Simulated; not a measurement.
# SiC2N4: field gradients as cell or settings change, part 2 of 4

More tests of how the quadrupolar parameters of SiC2N4 respond to changes of cell, atoms or settings. The cell is a COD entry. Its positions were relaxed in an earlier run. Planned: z stretched by +2 %, ions relaxed; z stretched by +3 %, ions relaxed; functional LDA at the relaxed positions; functional PBEsol at the relaxed positions.

DFT, PBE, plane-wave PAW, default files, scalar-relativistic, as far as a step names no other.

### Step 3. Z stretched by +3 %, ions relaxed

The input, input.yaml:

```yaml
crystal:
  lattice:
    - [6.1885, 0.0, 0.0]
    - [0.0, 6.1885, 0.0]
    - [0.0, 0.0, 6.374155]
  atoms:
    - { symbol: Si, position: [0.0, 0.0, 0.0] }
    - { symbol: Si, position: [0.5, 0.5, 0.5] }
    - { symbol: C, position: [0.75, 0.75, 0.75] }
    - { symbol: C, position: [0.75, 0.25, 0.25] }
    - { symbol: C, position: [0.25, 0.25, 0.75] }
    - { symbol: C, position: [0.25, 0.75, 0.25] }
    - { symbol: "N", position: [0.8567194649, 0.8567194649, 0.8567194649] }
    - { symbol: "N", position: [0.6432805351, 0.3567194649, 0.3567194649] }
    - { symbol: "N", position: [0.1432805351, 0.1432805351, 0.8567194649] }
    - { symbol: "N", position: [0.3567194649, 0.6432805351, 0.3567194649] }
    - { symbol: "N", position: [0.8567194649, 0.1432805351, 0.1432805351] }
    - { symbol: "N", position: [0.6432805351, 0.6432805351, 0.6432805351] }
    - { symbol: "N", position: [0.1432805351, 0.8567194649, 0.1432805351] }
    - { symbol: "N", position: [0.3567194649, 0.3567194649, 0.6432805351] }
kpoints:
  mp_grid: { grid: [5, 5, 5] }
scf:
  occupations: { method: fermi_dirac, width: 0.02 }
hamiltonian:
  xc: pbe
  pseudopotentials: { kind: paw }
output:
  forces: true
  stress: true
  populations: true
  efg:
    quadrupole_moments_barn: { "N": 0.02044 }
    contact_densities: true
relax:
  f_tol: 0.02
  max_steps: 60
```

Started as:

```sh
$ dft run input.yaml --threads 4 --pin off --max-ram 8192MiB --backend cpu --events-out ev --progress --plain --runs-dir out
```

Output:

```text
Warning: output.stress: scf.convergence.dr2_threshold = 1e-7 eV (the SCF's general default) is looser than the 1.4e-9 eV advised for a printed stress (1e-10 eV for each atom of the cell: 14). What an SCF threshold leaves in a stress goes as its square root, and in the free energy as the threshold itself, and one threshold admits the most on a small cell: of the crystals measured, under no hybrid functional and no lock of the moments, on runs that ended without the residual-converged pass, on stresses that held no estimate of that error, the worst erred by over 100 MPa in a component at 1e-7 eV an atom and by under 5 at 1e-10. Every solve of this run answers to scf.convergence.dr2_threshold, and the tensor of one is reported: a single SCF on the reported geometry and on this run's grids (its basis.xc_grid and basis.ecutrho_ratio typed), with scf.convergence.dr2_threshold at 1.4e-9 eV or tighter, prints it and tightens no other solve. Else set scf.convergence.dr2_threshold to 1.4e-9 eV or tighter. The threshold is an SCF's pass mark: one that does not reach it within its budget of iterations ends unconverged, or closes short of it on a stop that the run arms, and scf.convergence.dr2_threshold's page says what that costs each kind of run
Warning: RAYON_NUM_THREADS=4 ignored (pool sized by the plan → 4); use --threads N
Engine: dft, aarch64-unknown-linux-gnu
Pseudopotentials: kind: paw
Pseudopotential: Si, paw, valence charge 4, recommended cutoff 420 eV (normal), Si.paw
Pseudopotential: C, paw, valence charge 4, recommended cutoff 420 eV (normal), C.paw
Pseudopotential: N, paw, valence charge 5, recommended cutoff 420 eV (normal), N.paw
Functional definition: PBE
  parameter kappa = 0.804
  parameter beta = 0.06672455060314922
  exchange = pbe_x(kappa = kappa, mu = beta*pi^2/3)
  correlation = pbe_c(beta = beta)
Crystal: 14 atoms, lattice volume = 244.114 Å³
Basis set: ecut = 420 eV, 4769 PW (Γ), exchange–correlation on 90×90×90 points (8 copies of the dense FFT grid, shifted against one another)
Bands: 46, of which v1, the nominal top of the filled ones, is band 32 counted from 1 (31 counted from 0)
Symmetry: 16 space group operations
Space group: P42/nnm (ITA 134), of the structure as read, at distance tolerance 6.2e-5 Å
k-points: 18 of 125
Non-local potential: Si, projectors of the file, l = 0: 2, l = 1: 2, l = 2: 2
Non-local potential: C, projectors of the file, l = 0: 2, l = 1: 2, l = 2: 1
Non-local potential: N, projectors of the file, l = 0: 2, l = 1: 2, l = 2: 1
PAW form: soft (Blöchl's): semilocal exchange-correlation on the pseudo side does not see the compensation charge
PAW one-centre angular grid: Si, 110 points (default); XC on 64 Gauss nodes
PAW one-centre angular grid: C, 110 points (default); XC on 64 Gauss nodes
PAW one-centre angular grid: N, 110 points (default); XC on 64 Gauss nodes
Initial density: superposition of atomic densities (neutral atoms: chi_scale 0, normalization atom), corrected by the library's trained network
Initial wavefunctions: pseudopotential atomic-orbital guess
Functional: x = pbe(κ = 0.804, μ = 0.2195149727645171), c = pbe(β = 0.06672455060314922)
SCF iter   1: F=—  HF=-5345.227254 eV  |F-HF|=—  |Δ(HF+E_count)|=         —  Δρ=4.88e-3  dr2=4.70e-2  ethr=1.77e-3  ⟨swp⟩=8.1  Hψ=4568  notcnv=0  defer=22
preconditioner: auto → Resta (q_TF=auto, 2.183 Å⁻¹)  ε∞=2.6  [insulator: Δε(μ)=4.184 eV  Ē_g=15.091 eV  σ=0.020 eV  W_gap=1.00  n_scr=32 (ndim 8)  ℏωp=19.0 eV  f_vac=0.363  D(μ)=0.00/eV (n_scr^D=0)  ε∞_Penn≈2.6]
SCF iter   2: F=—  HF=-5345.226579 eV  |F-HF|=—  |Δ(HF+E_count)|=   6.76e-4  Δρ=2.36e-3  dr2=8.51e-3  ethr=7.34e-5  ⟨swp⟩=3.1  Hψ=1588  notcnv=0  defer=137
SCF iter   3: F=—  HF=-5345.229692 eV  |F-HF|=—  |Δ(HF+E_count)|=   3.11e-3  Δρ=5.23e-4  dr2=4.52e-4  ethr=1.33e-5  ⟨swp⟩=2.0  Hψ=1238  notcnv=0  defer=137
SCF iter   4: F=—  HF=-5345.229983 eV  |F-HF|=—  |Δ(HF+E_count)|=   2.91e-4  Δρ=1.53e-4  dr2=5.33e-5  ethr=7.07e-7  ⟨swp⟩=2.0  Hψ=1342  notcnv=0  defer=137
iter 5 did not close the SCF: its close was put off for the readings that it lacked (scf_convergence_deferred on its scf_iter line)
SCF iter   5: F=-5345.230014 eV  HF=-5345.230012 eV  |F-HF|=1.60e-6  |Δ(HF+E_count)|=   2.95e-5  Δρ=4.85e-5  dr2=6.18e-6  ethr=8.33e-8  ⟨swp⟩=2.0  Hψ=1195  notcnv=0  defer=137
SCF iter   6: F=-5345.230016 eV  HF=-5345.230016 eV  |F-HF|=4.68e-8  |Δ(HF+E_count)|=   3.72e-6  Δρ=1.17e-5  dr2=4.49e-7  ethr=9.66e-9  ⟨swp⟩=3.0  Hψ=2904  notcnv=0
SCF 1 converged in 6 iterations: F = -5345.230016 eV  dr2 = 4.49e-7
relax step   1: F+E_penalty+E_count = -5345.23001617 eV  Δ(F+E_penalty+E_count) = +0.000e0 eV  max|allowed force component| = 3.563e-1 eV/Å  Δτ_max = 0.0000 Å  (6 SCF iters, dr2 threshold 1.00e-5 eV, accepted)
Initial density: handed on by an earlier stage of this run
Initial wavefunctions: those handed on with the density
iter 1 solved again at ethr=5.14e-6 eV; its pass at ethr=3.10e-3 eV (dr2=3.29e-3 eV) is discarded
SCF iter   1: F=—  HF=-5345.238305 eV  |F-HF|=—  |Δ(HF+E_count)|=         —  Δρ=1.02e-3  dr2=3.39e-3  ethr=5.14e-6  ⟨swp⟩=2.0  Hψ=2339  notcnv=0  defer=137
preconditioner: auto → Resta (q_TF=auto, 2.183 Å⁻¹)  ε∞=2.6  [insulator: Δε(μ)=4.221 eV  Ē_g=15.124 eV  σ=0.020 eV  W_gap=1.00  n_scr=32 (ndim 8)  ℏωp=19.0 eV  f_vac=0.362  D(μ)=0.00/eV (n_scr^D=0)  ε∞_Penn≈2.6]
SCF iter   2: F=—  HF=-5345.237230 eV  |F-HF|=—  |Δ(HF+E_count)|=   1.08e-3  Δρ=3.30e-4  dr2=1.62e-4  ethr=5.14e-6  ⟨swp⟩=2.0  Hψ=1224  notcnv=0  defer=137
SCF iter   3: F=—  HF=-5345.237189 eV  |F-HF|=—  |Δ(HF+E_count)|=   4.04e-5  Δρ=1.03e-4  dr2=1.36e-5  ethr=2.53e-7  ⟨swp⟩=2.0  Hψ=1267  notcnv=0  defer=137
SCF iter   4: F=-5345.237187 eV  HF=-5345.237187 eV  |F-HF|=4.98e-7  |Δ(HF+E_count)|=   2.28e-6  Δρ=3.39e-5  dr2=1.94e-6  ethr=1.24e-8  ⟨swp⟩=4.5  Hψ=2645  notcnv=0
SCF 2 converged in 4 iterations: F = -5345.237187 eV  dr2 = 1.94e-6
relax step   2: F+E_penalty+E_count = -5345.23718666 eV  Δ(F+E_penalty+E_count) = -7.170e-3 eV  max|allowed force component| = 8.972e-2 eV/Å  Δτ_max = 0.0028 Å  (4 SCF iters, dr2 threshold 7.93e-6 eV, accepted)
SCF iter   1: F=—  HF=-5345.240546 eV  |F-HF|=—  |Δ(HF+E_count)|=         —  Δρ=5.42e-4  dr2=7.29e-4  ethr=5.28e-5  ⟨swp⟩=4.1  Hψ=1354  notcnv=0  defer=136
preconditioner: auto → Resta (q_TF=auto, 2.183 Å⁻¹)  ε∞=2.6  [insulator: Δε(μ)=4.220 eV  Ē_g=15.129 eV  σ=0.020 eV  W_gap=1.00  n_scr=32 (ndim 8)  ℏωp=19.0 eV  f_vac=0.362  D(μ)=0.00/eV (n_scr^D=0)  ε∞_Penn≈2.6]
SCF iter   2: F=—  HF=-5345.240301 eV  |F-HF|=—  |Δ(HF+E_count)|=   2.45e-4  Δρ=2.40e-4  dr2=1.10e-4  ethr=1.14e-6  ⟨swp⟩=2.3  Hψ=1402  notcnv=0  defer=136
SCF iter   3: F=—  HF=-5345.240174 eV  |F-HF|=—  |Δ(HF+E_count)|=   1.27e-4  Δρ=8.17e-5  dr2=1.18e-5  ethr=1.71e-7  ⟨swp⟩=2.1  Hψ=1256  notcnv=0  defer=136
SCF iter   4: F=—  HF=-5345.240171 eV  |F-HF|=—  |Δ(HF+E_count)|=   2.86e-6  Δρ=2.11e-5  dr2=7.56e-7  ethr=1.85e-8  ⟨swp⟩=2.2  Hψ=1320  notcnv=0  defer=136
SCF iter   5: F=-5345.240171 eV  HF=-5345.240171 eV  |F-HF|=7.13e-9  |Δ(HF+E_count)|=   3.56e-8  Δρ=4.89e-6  dr2=7.28e-8  ethr=7.86e-10  ⟨swp⟩=4.1  Hψ=2502  notcnv=0
SCF 3 converged in 5 iterations: F = -5345.240171 eV  dr2 = 7.28e-8
relax step   3: F+E_penalty+E_count = -5345.24017146 eV  Δ(F+E_penalty+E_count) = -2.985e-3 eV  max|allowed force component| = 1.764e-1 eV/Å  Δτ_max = 0.0028 Å  (5 SCF iters, dr2 threshold 5.03e-7 eV, accepted)
[... from here on, the SCF cycles and remarks between the steps are left out ...]
relax step   4: F+E_penalty+E_count = -5345.26584385 eV  Δ(F+E_penalty+E_count) = -2.567e-2 eV  max|allowed force component| = 4.967e-1 eV/Å  Δτ_max = 0.0224 Å  (6 SCF iters, dr2 threshold 1.97e-6 eV, accepted)
relax step   5: F+E_penalty+E_count = -5345.29760132 eV  Δ(F+E_penalty+E_count) = -3.176e-2 eV  max|allowed force component| = 8.021e-1 eV/Å  Δτ_max = 0.0231 Å  (5 SCF iters, dr2 threshold 1.00e-4 eV, accepted)
relax step   6: F+E_penalty+E_count = -5345.35119549 eV  Δ(F+E_penalty+E_count) = -5.359e-2 eV  max|allowed force component| = 1.079e0 eV/Å  Δτ_max = 0.0275 Å  (5 SCF iters, dr2 threshold 1.00e-4 eV, accepted)
relax step   7: F+E_penalty+E_count = -5345.45302136 eV  Δ(F+E_penalty+E_count) = -1.018e-1 eV  max|allowed force component| = 1.490e0 eV/Å  Δτ_max = 0.0406 Å  (5 SCF iters, dr2 threshold 1.00e-4 eV, accepted)
relax step   8: F+E_penalty+E_count = -5345.67532123 eV  Δ(F+E_penalty+E_count) = -2.223e-1 eV  max|allowed force component| = 2.171e0 eV/Å  Δτ_max = 0.0693 Å  (5 SCF iters, dr2 threshold 1.00e-4 eV, accepted)
relax step   9: F+E_penalty+E_count = -5346.24975846 eV  Δ(F+E_penalty+E_count) = -5.744e-1 eV  max|allowed force component| = 3.038e0 eV/Å  Δτ_max = 0.1598 Å  (6 SCF iters, dr2 threshold 1.00e-4 eV, accepted)
relax step  10: F+E_penalty+E_count = -5346.59772936 eV  Δ(F+E_penalty+E_count) = -3.480e-1 eV  max|allowed force component| = 8.089e-1 eV/Å  Δτ_max = 0.0194 Å  (5 SCF iters, dr2 threshold 1.00e-4 eV, accepted)
relax step  11: F+E_penalty+E_count = -5346.72809839 eV  Δ(F+E_penalty+E_count) = -1.304e-1 eV  max|allowed force component| = 5.089e-1 eV/Å  Δτ_max = 0.0414 Å  (5 SCF iters, dr2 threshold 4.64e-5 eV, accepted)
relax step  12: F+E_penalty+E_count = -5346.79560996 eV  Δ(F+E_penalty+E_count) = -6.751e-2 eV  max|allowed force component| = 9.818e-3 eV/Å  Δτ_max = 0.0523 Å  (5 SCF iters, dr2 threshold 1.84e-5 eV, accepted)
relax step  13: F+E_penalty+E_count = -5346.79561071 eV  Δ(F+E_penalty+E_count) = -7.446e-7 eV  max|allowed force component| = 9.951e-3 eV/Å  Δτ_max = 0.0000 Å  (4 SCF iters, accepted)
SCF iter   1: F=—  HF=-5346.795724 eV  |F-HF|=—  |Δ(HF+E_count)|=         —  Δρ=1.00e-4  dr2=2.59e-5  ethr=3.28e-7  ⟨swp⟩=2.6  Hψ=1706  notcnv=0  defer=124
preconditioner: auto → Resta (q_TF=auto, 2.183 Å⁻¹)  ε∞=2.8  [insulator: Δε(μ)=2.766 eV  Ē_g=14.283 eV  σ=0.020 eV  W_gap=1.00  n_scr=32 (ndim 8)  ℏωp=19.0 eV  f_vac=0.322  D(μ)=0.00/eV (n_scr^D=0)  ε∞_Penn≈2.8]
SCF iter   2: F=—  HF=-5346.795626 eV  |F-HF|=—  |Δ(HF+E_count)|=   9.80e-5  Δρ=4.14e-5  dr2=3.78e-6  ethr=4.04e-8  ⟨swp⟩=2.9  Hψ=1429  notcnv=0  defer=124
SCF iter   3: F=—  HF=-5346.795624 eV  |F-HF|=—  |Δ(HF+E_count)|=   1.40e-6  Δρ=1.20e-5  dr2=2.87e-7  ethr=5.91e-9  ⟨swp⟩=2.1  Hψ=1164  notcnv=0  defer=124
SCF iter   4: F=-5346.795624 eV  HF=-5346.795624 eV  |F-HF|=4.58e-9  |Δ(HF+E_count)|=   6.08e-8  Δρ=3.80e-6  dr2=2.95e-8  ethr=1.56e-10  ⟨swp⟩=5.0  Hψ=2891  notcnv=0
SCF 14 converged in 4 iterations: F = -5346.795624 eV  dr2 = 2.95e-8
relax step  14: F+E_penalty+E_count = -5346.79562424 eV  Δ(F+E_penalty+E_count) = -1.353e-5 eV  max|allowed force component| = 2.414e-3 eV/Å  Δτ_max = 0.0006 Å  (4 SCF iters, accepted)
NSCF: frozen V_eff on 18 k-points
the band table was solved once a step of the walk had ended and its energy, with any forces and stress, was formed, with the checks that follow a solve (4838 applications of the Hamiltonian). They found nothing against the state; the energy, forces and stress were not computed again (output.eigenvalues in the input reference)
SCF converged after 4 iterations
Free energy (F): -5346.795624 eV
Harris-Foulkes:  -5346.795624 eV  (|F-HF|=4.58e-9)
Internal energy: -5346.795624 eV  (E = F + TS)
E sigma→0 (E₀):  -5346.795624 eV
Fermi energy:    2.478704 eV
--- Per-component energies (eV) ---
  E_band       = -478.761777
  E_kinetic    = 1522.661472
  E_local      = -4566.842566  (includes V_loc(G=0)·N_el)
  E_nonlocal   = 539.107057
  E_hartree    = 1579.100210
  E_xc         = -779.307118
  E_vxc        = -935.937110  (∫ρ·V_xc dr)
  E_paw        = -2450.629392  (= ΣΔE_a)
  E_vpaw       = -195.952829  (= ΣTr[D̂ρ^β])
  E_aug_tail   = 0.000875  (compensation charges beyond the density's cutoff)
  E_ewald      = -1190.886162
  E_smearing   = -0.000000  (= −TS)
  E_closure    = -0.000000  (closes the sum)
  Σ components = -5346.795624   (vs F -5346.795624, Δ=0.00e0)
--- Forces (eV/Å), atoms counted from 1 ---
  atom   1  Si     0.00000000     0.00000000     0.00000000
  atom   2  Si     0.00000000     0.00000000    -0.00000000
  atom   3  C      0.00000000     0.00000000     0.00000000
  atom   4  C      0.00000000    -0.00000000     0.00000000
  atom   5  C      0.00000000     0.00000000    -0.00000000
  atom   6  C      0.00000000    -0.00000000    -0.00000000
  atom   7  N     -0.00131695    -0.00131695    -0.00241401
  atom   8  N      0.00131695    -0.00131695    -0.00241401
  atom   9  N      0.00131695     0.00131695    -0.00241401
  atom  10  N     -0.00131695     0.00131695    -0.00241401
  atom  11  N     -0.00131695     0.00131695     0.00241401
  atom  12  N      0.00131695     0.00131695     0.00241401
  atom  13  N      0.00131695    -0.00131695     0.00241401
  atom  14  N     -0.00131695    -0.00131695     0.00241401
  max |Σ_I F_I| component: 6.29e-18 eV/Å
--- Stress (GPa, compression-positive) ---
        9.536125       0.000000       0.000000
        0.000000       9.536125       0.000000
        0.000000       0.000000      17.452044
  P = ⅓ Tr σ = 12.1748 GPa (121.748 kbar)
--- PAW observables at the nuclei: V_zz in 10²¹ V/m², potentials from the cell's mean, atoms counted from 1 ---
  atom   1  Si V_zz =    +6.103514   η = 0.0000   by run symmetry: allowed
            electrostatic potential = -1351.469997 V   contact ρ = 12802.376481 e/Å³
  atom   2  Si V_zz =    +6.103514   η = 0.0000   by run symmetry: allowed
            electrostatic potential = -1351.469997 V   contact ρ = 12802.376481 e/Å³
  atom   3  C  V_zz =    -3.520516   η = 0.7374   by run symmetry: allowed
            electrostatic potential = -406.714892 V   contact ρ = 869.349782 e/Å³
  atom   4  C  V_zz =    -3.520516   η = 0.7374   by run symmetry: allowed
            electrostatic potential = -406.714892 V   contact ρ = 869.349782 e/Å³
  atom   5  C  V_zz =    -3.520516   η = 0.7374   by run symmetry: allowed
            electrostatic potential = -406.714892 V   contact ρ = 869.349782 e/Å³
  atom   6  C  V_zz =    -3.520516   η = 0.7374   by run symmetry: allowed
            electrostatic potential = -406.714892 V   contact ρ = 869.349782 e/Å³
  atom   7  N  V_zz =    -3.581834   η = 0.6614   by run symmetry: allowed   C_q = -1.7703 MHz
            electrostatic potential = -507.704897 V   contact ρ = 1413.065913 e/Å³
  atom   8  N  V_zz =    -3.581834   η = 0.6614   by run symmetry: allowed   C_q = -1.7703 MHz
            electrostatic potential = -507.704897 V   contact ρ = 1413.065913 e/Å³
  atom   9  N  V_zz =    -3.581834   η = 0.6614   by run symmetry: allowed   C_q = -1.7703 MHz
            electrostatic potential = -507.704897 V   contact ρ = 1413.065913 e/Å³
  atom  10  N  V_zz =    -3.581834   η = 0.6614   by run symmetry: allowed   C_q = -1.7703 MHz
            electrostatic potential = -507.704897 V   contact ρ = 1413.065913 e/Å³
  atom  11  N  V_zz =    -3.581834   η = 0.6614   by run symmetry: allowed   C_q = -1.7703 MHz
            electrostatic potential = -507.704897 V   contact ρ = 1413.065913 e/Å³
  atom  12  N  V_zz =    -3.581834   η = 0.6614   by run symmetry: allowed   C_q = -1.7703 MHz
            electrostatic potential = -507.704897 V   contact ρ = 1413.065913 e/Å³
  atom  13  N  V_zz =    -3.581834   η = 0.6614   by run symmetry: allowed   C_q = -1.7703 MHz
            electrostatic potential = -507.704897 V   contact ρ = 1413.065913 e/Å³
  atom  14  N  V_zz =    -3.581834   η = 0.6614   by run symmetry: allowed   C_q = -1.7703 MHz
            electrostatic potential = -507.704897 V   contact ρ = 1413.065913 e/Å³
--- Band table (eV; the first three rows and the last of 18) ---
  k-point 0: bands = ["-18.3574", "-17.8298", "-17.8298", "-17.6860", "-16.9440", "-16.0707", "-16.0707", "-15.7994", "-10.9858", "-9.8738", "-8.0174", "-8.0174", "-7.2227", "-7.2227", "-5.8182", "-5.7319", "-4.9705", "-4.5026", "-4.4084", "-4.4084", "-4.0304", "-3.7078", "-3.6818", "-3.6818", "-2.6073", "-1.8277", "-1.3213", "-0.9527", "-0.9527", "0.0658", "0.0658", "1.1168", "3.8943", "4.5519", "5.1112", "5.6911", "6.6720", "6.6720", "7.1894", "7.1894", "7.2148", "8.1891", "8.2530", "8.2530", "8.5550", "8.7928"]
  k-point 1: bands = ["-18.3173", "-17.8295", "-17.8295", "-17.8075", "-16.7840", "-16.0712", "-16.0712", "-15.8932", "-10.8786", "-9.9825", "-8.0325", "-8.0325", "-7.1959", "-7.1959", "-5.7978", "-5.7363", "-4.8934", "-4.4942", "-4.3887", "-4.3887", "-4.0960", "-3.9234", "-3.7554", "-3.7554", "-2.4441", "-1.5003", "-1.4081", "-0.8686", "-0.8686", "0.0563", "0.0563", "0.7925", "3.8826", "4.8335", "4.8839", "6.0473", "6.5277", "6.5277", "6.9285", "7.0697", "7.0697", "8.3159", "8.3363", "8.3684", "8.5541", "8.5541"]
  k-point 2: bands = ["-18.2005", "-18.0191", "-17.8290", "-17.8290", "-16.4664", "-16.1404", "-16.0720", "-16.0720", "-10.6018", "-10.2618", "-8.0551", "-8.0551", "-7.1539", "-7.1539", "-5.7654", "-5.7470", "-4.6683", "-4.4172", "-4.3433", "-4.3433", "-4.3202", "-4.2557", "-3.8842", "-3.8842", "-2.0656", "-1.6718", "-0.7797", "-0.7270", "-0.7270", "0.0322", "0.0322", "0.0542", "4.0325", "4.4176", "5.4775", "6.2663", "6.3127", "6.3127", "6.8484", "6.9490", "6.9490", "7.6913", "8.0530", "8.0623", "9.0064", "9.0064"]
  k-point 17: bands = ["-18.2996", "-17.8824", "-17.8384", "-17.7275", "-16.8513", "-16.0992", "-16.0749", "-15.8323", "-10.9103", "-9.9635", "-8.0158", "-7.9243", "-7.3169", "-7.2265", "-5.8657", "-5.7753", "-4.6611", "-4.6202", "-4.6012", "-4.2449", "-4.2188", "-3.8022", "-3.6805", "-3.6535", "-2.3044", "-1.5641", "-1.2861", "-0.9686", "-0.8698", "-0.0066", "0.0068", "0.9512", "3.8894", "4.9375", "5.5008", "5.8070", "6.2569", "6.3221", "6.9682", "7.0396", "7.0538", "7.5438", "7.8907", "8.0129", "8.3715", "8.8023"]
--- Relaxed structure (14 steps of the walk, 14 accepted, 0 SCFs on fresh bases) ---
  F+E_penalty+E_count = -5346.79562424 eV   max|allowed force component| = 2.414e-3 eV/Å
  atoms:
    - { symbol: Si, position: [-2.6029161448883844e-19, -6.150640794291548e-19, 7.057360509998328e-19] }
    - { symbol: Si, position: [0.5, 0.5, 0.5] }
    - { symbol: C, position: [0.75, 0.75, 0.75] }
    - { symbol: C, position: [0.75, 0.25, 0.25] }
    - { symbol: C, position: [0.25, 0.25, 0.75] }
    - { symbol: C, position: [0.25, 0.75, 0.25] }
    - { symbol: N, position: [0.8222995756976723, 0.8222995756976723, 0.9087298464921836] }
    - { symbol: N, position: [0.6777004243023277, 0.3222995756976725, 0.40872984649218347] }
    - { symbol: N, position: [0.17770042430232763, 0.17770042430232763, 0.9087298464921836] }
    - { symbol: N, position: [0.3222995756976725, 0.6777004243023277, 0.40872984649218347] }
    - { symbol: N, position: [0.8222995756976723, 0.17770042430232763, 0.09127015350781656] }
    - { symbol: N, position: [0.6777004243023277, 0.6777004243023277, 0.5912701535078165] }
    - { symbol: N, position: [0.17770042430232763, 0.8222995756976723, 0.09127015350781656] }
    - { symbol: N, position: [0.3222995756976725, 0.3222995756976725, 0.5912701535078165] }
--- Löwdin populations: 14 sites ---
  site symbol       q [e]
     0     Si      2.4024
     1     Si      2.4024
     2      C      3.5633
     3      C      3.5633
     4      C      3.5633
     5      C      3.5633
     6      N      5.4914
     7      N      5.4914
     8      N      5.4914
     9      N      5.4914
    10      N      5.4914
    11      N      5.4914
    12      N      5.4914
    13      N      5.4914
  spilling = 0.015798 (of n_electrons = 64.000000)
```

Wall time 38 s (4 threads of Arm Neoverse V1, shared host); peak memory 0.7 GiB.

The steps of the relaxation:

| step | energy change (eV) | largest force component (eV/Å) |
| --- | --- | --- |
| 1 | 0.0000 | 0.356 |
| 2 | -0.0072 | 0.090 |
| 3 | -0.0102 | 0.176 |
| 4 | -0.0358 | 0.497 |
| 5 | -0.0676 | 0.802 |
| 6 | -0.1212 | 1.079 |
| 7 | -0.2230 | 1.490 |
| 8 | -0.4453 | 2.171 |
| 9 | -1.0197 | 3.038 |
| 10 | -1.3677 | 0.809 |
| 11 | -1.4981 | 0.509 |
| 12 | -1.5656 | 0.010 |
| 13 | -1.5656 | 0.010 |
| 14 | -1.5656 | 0.002 |

Largest displacement: 0.448 Å (atom 7 and its like, N); mean 0.256 Å.

At the end: gap on the mesh 2.77 eV, largest force 0.003 eV/Å, pressure 12.2 GPa.

Beside the values of step 2 (V_zz in 10²¹ V/m²):

| site | atoms | V_zz, step 2 | V_zz, step 3 | η, step 2 | η, step 3 |
| --- | --- | --- | --- | --- | --- |
| Si | 1, 2 | 6.61 | 6.10 | 0.00 | 0.00 |
| C | 3, 4, 5, … | -3.54 | -3.52 | 0.78 | 0.74 |
| N | 7, 8, 9, … | -3.70 | -3.58 | 0.60 | 0.66 |

The sizes of the gradients above 0.15 moved by 3 % in the median, 8 % at the site that moves most (small gradients counted from 0.15; Si, 6.61 to 6.10).

[end of part 2 of 4]
